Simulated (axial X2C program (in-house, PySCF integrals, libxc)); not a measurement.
# GeS: from the state search to constants

Aim: find the lowest determinant of GeS, scan the bond at several levels and fit the constants, once spin-free and once with spin–orbit coupling.

Computed with an in-house X2C program for linear molecules on PySCF integrals. Level: all-electron X2C, Ge dyall-cv3z, S dyall-av3z.

All values are calculated.

## 1. Input

Input file task.json:

```json
{"zs": [32, 16], "q": 0, "bas": ["dyall-cv3z", "dyall-av3z"], "levels": ["PBE0", "HF", "r2SCAN0"], "cc": true, "r0": 2.05, "thr": -1.0, "nmax": 90, "npts": 10, "nst": 2, "ntry": 6}
```

Keys: zs atomic numbers; q charge; bas basis sets; levels methods (HF also brings MP2); cc coupled cluster on or off; r0 starting distance in Å; thr threshold in hartree for freezing inner shells (an s shell follows its p shell); nmax most natural virtual spinors; npts points asked for on the curve; nst determinants followed; ntry starts of the search.

The run is started by

```
$ python so2c.py task.json out
```

Spin-free means the one-electron spin-free X2C Hamiltonian; two-component (2c) means X2C with spin–orbit coupling and atomic mean-field two-electron Coulomb and Gaunt terms. Basis: Ge dyall-cv3z contracted to [9s9p7d4f1g], S dyall-av3z contracted to [9s8p3d2f]; Gaussian nuclei, density fitting. Masses: Ge 73.921 u, S 31.972 u.

Notation: σ, π±, δ± give the projection m of an orbital's angular momentum (0, ±1, ±2), α and β its spin, Λ and M_S the sums; ω is the projection of a spinor's total angular momentum and Ω the sum. Logs are in hartree.

Further steps of the session: PBE0, spin-free; HF, spin-free; r2SCAN0, spin-free; Correlated methods, spin-free; PBE0, 2c; HF, 2c; r2SCAN0, 2c; Correlated methods, 2c.

Q: Predict the outcome of this session. Wanted: for each run, Hamiltonian; Re; ωe; De; μ.

The runs gave:

Lowest determinant that the search found at its distance, spin-free: M_S = 0, Λ = 0 (closed shell).

Lowest determinant that the search found at its distance, 2c: Ω = 0 (closed shell).

```csv
Hamiltonian,level,Re (Å),ωe (cm⁻¹),De (eV),μ (D)
spin-free,PBE0,2.011,586,5.58,-2.28
spin-free,HF,1.994,626,3.19,-2.76
spin-free,MP2,2.031,570,5.68,n/a
spin-free,CCSD,2.021,586,5.18,n/a
spin-free,CCSD(T),2.035,562,5.48,n/a
spin-free,r2SCAN0,2.000,601,5.44,-2.23
2c,PBE0,2.012,586,5.57,-2.29
2c,HF,1.995,626,3.16,-2.77
2c,MP2,2.032,570,5.65,n/a
2c,CCSD,2.022,586,5.16,n/a
2c,CCSD(T),2.036,562,5.44,n/a
2c,r2SCAN0,2.001,600,5.43,-2.23
```

Dipoles are positive if S is the positive end.

Measured (Huber and Herzberg, Constants of Diatomic Molecules, 1979): Re = 2.012086 Å, ωe = 575.8 cm⁻¹.

Differences from the measured constants (2c results):

```csv
level,Re (mÅ),ωe (%)
PBE0,0,+1.8
HF,-17,+8.7
MP2,+20,-1.1
CCSD,+10,+1.8
CCSD(T),+24,-2.4
r2SCAN0,-11,+4.2
```

What this shows: Judged by the measured constants: best bond length PBE0 (0 mÅ), worst CCSD(T) (+24 mÅ); best wavenumber MP2 (-1.1 %), worst HF (+8.7 %). Hartree–Fock falls on the short and stiff side, its usual fault. At CCSD(T), going from spin-free to two-component changes Re by +1 mÅ, ωe by -0.1 %; the spin-free picture holds up (part of it comes from the scalar share of the two-electron terms). De moves by -0.03 eV; both De rest on single-determinant atoms, which can miss part of an open shell's spin–orbit lowering.

De refers to Ge + S, each in the lowest determinant found, which need not be this curve's own limit. Each curve is one determinant whose occupation by symmetry is held fixed; it was picked as the lowest of a PBE0 search that is not exhaustive. The closed shell is kept restricted; where the fragments are open shells, the energy then runs too high at long range. Dissociation energies refer to the lowest single-determinant-based atoms at the same level and basis. Coupled cluster ran in a truncated set of natural virtual spinors; the MP2 energy of the rest was added. The meta-GGAs lack a current-density term, which matters for open shells with orbital currents, atoms included. With the outer-core shells frozen, correlated bond lengths of heavy atoms tend to come out a few hundredths of an ångström too long. T1 at Re is 0.023 (Lee–Taylor), above the customary mark of 0.02.

**Sources of the measured values.**

From Huber and Herzberg, Constants of Diatomic Molecules, 1979, for the gas: bond length Re 2.01209 Å; harmonic wavenumber ωe 575.8 cm⁻¹.

Timing: 11 timed runs behind this (inputs of 2 atoms) took 1.9 to 35 s of wall time each (median 5.4 s), on one thread of Arm Neoverse N1. The hosts were shared with other jobs.
